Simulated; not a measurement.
# LiY3: single points about a listed cell, part 2 of 2

Aim: see how energy, forces, stress and gap of LiY3 answer to further strains and shifts, other functionals. Nothing is relaxed unless a step says so.

DFT PBE, scalar-relativistic, plane waves, PAW. The steps go on from the part before.

### 6 Another functional, on a distorted cell: LDA

What differs from the listed cell: strain xx, yy, zz, yz, xz, xy = -3.3, -3.3, -3.3, +0.0, +0.0, +0.0 %.

File input.yaml:

```yaml
crystal:
  lattice:
    - [0.0, 3.7728728189, 3.7728728189]
    - [3.7728728189, 0.0, 3.7728728189]
    - [3.7728728189, 3.7728728189, 0.0]
  atoms:
    - { symbol: Li, position: [0.0, 0.0, 0.0] }
    - { symbol: "Y", position: [0.25, 0.25, 0.25] }
    - { symbol: "Y", position: [0.75, 0.75, 0.75] }
    - { symbol: "Y", position: [0.5, 0.5, 0.5] }
basis:
  ecutwfc: 420
kpoints:
  mp_grid: { grid: [10, 10, 10] }
hamiltonian:
  xc: lda
scf:
  occupations: { method: gaussian, width: 0.1 }
output:
  forces: true
  stress: true
  eigenvalues: true
```

The run is started by

```
> dft run input.yaml --threads 1 --pin off --max-ram 1331MiB --backend cpu --events-out ev --progress --plain --runs-dir out
```

Log, shortened:

```text
Warning: RAYON_NUM_THREADS=1 ignored (pool sized by the plan → 1); use --threads N
[...]
Pseudopotentials: kind: paw
Pseudopotential: Li, paw, valence charge 3, recommended cutoff 420 eV (normal), Li.paw
Pseudopotential: Y, paw, valence charge 11, recommended cutoff 420 eV (normal), Y.paw
Functional definition: SPW92
[...]
Crystal: 4 atoms, lattice volume = 107.410 Å³
Basis set: ecut = 420 eV, 2085 PW (Γ)
Bands: 22, of which v1, the nominal top of the filled ones, is band 18 counted from 1 (17 counted from 0)
Symmetry: 48 space group operations
Space group: Fm-3m (ITA 225), of the structure as read, at distance tolerance 4.8e-5 Å
k-points: 47 of 1000
[...]
SCF iter   1: F=—  HF=-11437.578254 eV  |F-HF|=—  |Δ(HF+E_count)|=         —  Δρ=5.51e-3  dr2=1.12e-2  ethr=1.77e-3  ⟨swp⟩=4.6  Hψ=4026  notcnv=0
[...]
SCF iter   6: F=-11437.573053 eV  HF=-11437.573053 eV  |F-HF|=6.45e-9  |Δ(HF+E_count)|=   9.79e-8  Δρ=5.14e-6  dr2=3.66e-8  ethr=2.78e-10  ⟨swp⟩=5.0  Hψ=3638  notcnv=0
[...]
SCF converged after 6 iterations
Free energy (F): -11437.573053 eV
[...]
E sigma→0 (E₀):  -11437.564405 eV
Entropy (-TS):   -0.017297 eV (-4.324 meV/atom)
Fermi energy:    8.716108 eV
[...]
--- Forces (eV/Å), atoms counted from 1 ---
  atom   1  Li    -0.00000000     0.00000000     0.00000000
  atom   2  Y     -0.00000000     0.00000000    -0.00000000
  atom   3  Y      0.00000000     0.00000000    -0.00000000
  atom   4  Y      0.00000000    -0.00000000    -0.00000000
[...]
--- Stress (GPa, compression-positive) ---
        0.254197       0.000000      -0.000000
       -0.000000       0.254197       0.000000
        0.000000       0.000000       0.254197
  P = ⅓ Tr σ = 0.2542 GPa (2.542 kbar)
--- Band table (eV; the first three rows and the last of 47) ---
  k-point 0: bands = ["-35.8052", "-33.8489", "-33.7689", "-33.6050", "-14.0206", "-14.0206", "-14.0206", "-13.9336", "-13.9336", "-13.9336", "-13.5214", "-13.5214", "-13.5214", "4.1340", "7.6549", "7.6549", "8.2739", "8.2739", "8.2739", "9.3601", "9.3601", "9.3601"]
[...]
```

Run time: 11 s. Hardware: 1 thread of an x86-64 CPU, shared host; peak memory 0.4 GiB.

### 7 A run with other settings

Changes to input.yaml since step 6:

```diff
@@ -16,7 +16,9 @@
   xc: lda
+  hubbard: { sites: [{ species: "Y", l: d, u_eff: 40.0 }] }
 scf:
   occupations: { method: gaussian, width: 0.1 }
+  max_iter: 50
 output:
   forces: true
+  eigenvalues: true
   stress: true
-  eigenvalues: true
```

The run is started by

```
> dft run input.yaml --threads 1 --pin off --max-ram 1331MiB --backend cpu --events-out ev --progress --plain --runs-dir out
```

Log, shortened:

```text
Warning: RAYON_NUM_THREADS=1 ignored (pool sized by the plan → 1); use --threads N
Li: projections on atomic orbitals take those of the free atom 1s2 2s1, of charge +0.00 (hamiltonian.pseudopotentials.projection_atoms); the dataset's partial waves leave at most 8.9e-11 of an orbital's norm unspanned inside its sphere
Y: projections on atomic orbitals take those of the free atom [Ar 3d10] 4s2 4p6 4d1 5s2, of charge +0.00 (hamiltonian.pseudopotentials.projection_atoms); the dataset's partial waves leave at most 3.7e-6 of an orbital's norm unspanned inside its sphere
[...]
[... 4 set-up lines as earlier in the session ...]
[...]
Crystal: 4 atoms, lattice volume = 107.410 Å³
Basis set: ecut = 420 eV, 2085 PW (Γ)
[...]
SCF iter   8: F=-11393.671386 eV  HF=-11393.671386 eV  |F-HF|=3.31e-9  |Δ(HF+E_count)|=   1.47e-7  Δρ=3.28e-6  dr2=1.40e-8  ethr=2.78e-10  ⟨swp⟩=16.9  Hψ=8203  notcnv=0
[...]
SCF converged after 8 iterations
Free energy (F): -11393.671386 eV
[...]
E sigma→0 (E₀):  -11393.663590 eV
Entropy (-TS):   -0.015591 eV (-3.898 meV/atom)
Fermi energy:    15.684805 eV
[...]
--- Forces (eV/Å), atoms counted from 1 ---
  atom   1  Li    -0.00000000     0.00000000     0.00000000
  atom   2  Y     -0.00000000    -0.00000000    -0.00000000
  atom   3  Y     -0.00000000    -0.00000000    -0.00000000
  atom   4  Y      0.00000000    -0.00000000    -0.00000000
[...]
--- Stress (GPa, compression-positive) ---
       95.671589       0.000000       0.000000
        0.000000      95.671589      -0.000000
        0.000000       0.000000      95.671589
  P = ⅓ Tr σ = 95.6716 GPa (956.716 kbar)
--- Band table (eV; the first three rows and the last of 47) ---
[... band rows left out ...]
[...]
Occupation matrices written to <dir>
```

It took 31 s on 1 thread of an x86-64 CPU, shared host; peak memory 0.5 GiB.

### 8 A look at that input

The run converged and reported no error, with warnings (filled band counts differ across k points). It gives a pressure of 96 GPa, far from the sound run.

Look at the input: hamiltonian.hubbard.sites is [{species: Y, l: d, u_eff: 40.0}]. A U of this value distorts the shell's occupations and the levels near the Fermi energy.

To undo it: delete hamiltonian.hubbard.sites.

| run | ending | energy change | pressure (GPa) | gap (eV) | force (eV/Å) | cycles | time |
| --- | --- | --- | --- | --- | --- | --- | --- |
| step 6 | converged | 0 | 0.3 | 0.00 | 0.00 | 6 | 11 s |
| altered | converged | +10.98 eV/atom (U changed: no physical gain or loss) | 95.7 | 0.00 | 0.00 | 8 | 31 s |

Changing the Hubbard U moves the energy by +10.98 eV/atom, and the pressure goes from 0.3 to 95.7 GPa. The U term adds an energy of its own, so the shift says nothing about which run is better. Cost: 8 SCF cycles against 6, 31 s against 11 s.

### 9 A change within a subgroup

What differs from the listed cell: strain xx, yy, zz, yz, xz, xy = +4.9, +4.9, +4.9, -1.0, +1.0, -1.0 %; atoms moved by 0.10 Å root mean square, at most 0.14 Å.

File input.yaml:

```yaml
crystal:
  lattice:
    - [0.0, 4.0501522961, 4.0501522961]
    - [4.1281493361, -0.07799704, 4.1281493361]
    - [4.0501522961, 4.0501522961, 0.0]
  atoms:
    - { symbol: Li, position: [0.0, 0.0, 0.0] }
    - { symbol: "Y", position: [0.2604683021, 0.2185950936, 0.2604683021] }
    - { symbol: "Y", position: [0.7395316979, 0.7814049064, 0.7395316979] }
    - { symbol: "Y", position: [0.5, 0.5, 0.5] }
basis:
  ecutwfc: 420
kpoints:
  mp_grid: { grid: [9, 8, 9] }
hamiltonian:
  xc: pbe
scf:
  occupations: { method: gaussian, width: 0.1 }
output:
  forces: true
  stress: true
  eigenvalues: true
```

The run is started by

```
> dft run input.yaml --threads 1 --pin off --max-ram 1331MiB --backend cpu --events-out ev --progress --plain --runs-dir out
```

Log, shortened:

```text
Warning: crystal.symmetry: narrowed to the stabiliser of the k-point mesh — unitary ops 12 → 4; excluded 8 operations that carry a point of the 9×8×9 mesh (shift [0, 0, 0]) off the mesh (the run samples exactly the mesh kpoints.mp_grid names, as under crystal.symmetry.detect: false, and [...]
Warning: RAYON_NUM_THREADS=1 ignored (pool sized by the plan → 1); use --threads N
[...]
[... 4 set-up lines as earlier in the session ...]
[...]
Crystal: 4 atoms, lattice volume = 136.714 Å³
Basis set: ecut = 420 eV, 2687 PW (Γ), exchange–correlation on 80×80×80 points (8 copies of the dense FFT grid, shifted against one another)
Bands: 22, of which v1, the nominal top of the filled ones, is band 18 counted from 1 (17 counted from 0)
[... 1 set-up line as earlier in the session ...]
k-points: 185 of 648
[...]
SCF iter   1: F=—  HF=-11749.668627 eV  |F-HF|=—  |Δ(HF+E_count)|=         —  Δρ=2.83e-3  dr2=1.33e-2  ethr=1.77e-3  ⟨swp⟩=4.7  Hψ=18031  notcnv=0
[...]
SCF iter   6: F=-11749.668709 eV  HF=-11749.668709 eV  |F-HF|=9.62e-10  |Δ(HF+E_count)|=   3.40e-8  Δρ=5.00e-6  dr2=4.77e-8  ethr=2.78e-10  ⟨swp⟩=5.0  Hψ=16643  notcnv=0
[...]
SCF converged after 6 iterations
Free energy (F): -11749.668709 eV
[...]
E sigma→0 (E₀):  -11749.655377 eV
Entropy (-TS):   -0.026663 eV (-6.666 meV/atom)
Fermi energy:    6.647811 eV
[...]
--- Forces (eV/Å), atoms counted from 1 ---
  atom   1  Li     0.00000000     0.00000000     0.00000000
  atom   2  Y      0.12199782    -0.12000409     0.12199782
  atom   3  Y     -0.12199782     0.12000409    -0.12199782
  atom   4  Y      0.00000000     0.00000000     0.00000000
[...]
--- Stress (GPa, compression-positive) ---
       -3.541755       0.065997      -0.067190
        0.065997      -3.538920       0.065997
       -0.067190       0.065997      -3.541755
  P = ⅓ Tr σ = -3.5408 GPa (-35.408 kbar)
--- Band table (eV; the first three rows and the last of 185) ---
  k-point 0: bands = ["-39.3016", "-36.6469", "-36.6289", "-36.4294", "-16.6552", "-16.6257", "-16.6230", "-16.6226", "-16.6100", "-16.6096", "-16.3837", "-16.3833", "-16.3027", "2.3550", "5.9917", "5.9918", "6.3105", "6.3129", "6.3129", "7.0193", "7.0195", "7.1353"]
[...]
```

Run time: 50 s. Hardware: 1 thread of an x86-64 CPU, shared host; peak memory 0.69 GiB.

### 10 All points side by side

This closing draws on all 2 parts.

| step | case | energy (meV/atom) | pressure (GPa) | largest force (eV/Å) | gap on the mesh (eV) |
| --- | --- | --- | --- | --- | --- |
| 2 | a distortion that keeps the symmetry | +0.0 | -3.1 | 0.00 | 0.00 |
| 4 | a change within a subgroup | -17.7* | 2.8 | 0.08 | 0.00 |
| 5 | a distortion of lower symmetry | +125.8* | 1.2 | 0.79 | 0.00 |
| 6 | another functional, on a distorted cell: LDA | n/a | 0.3 | 0.00 | 0.00 |
| 9 | a change within a subgroup | +29.1* | -3.5 | 0.21 | 0.00 |

Energies are counted from step 2, with the smearing taken to zero; a star marks another k mesh, which can shift energies by itself, so starred rows don't rank against the others. Other atoms or functionals have another zero of energy (n/a). A gap of 0.00 means none on the mesh at this level.

Among the distorted cells of the listed formula and level the largest force, 0.79 eV/Å, acts on Y3 in step 5. The pressure is 2.8 GPa in the smallest cell and -3.5 GPa in the largest; between them shape and moved atoms count too. The distorted cells of the listed formula and level show no gap on the mesh.
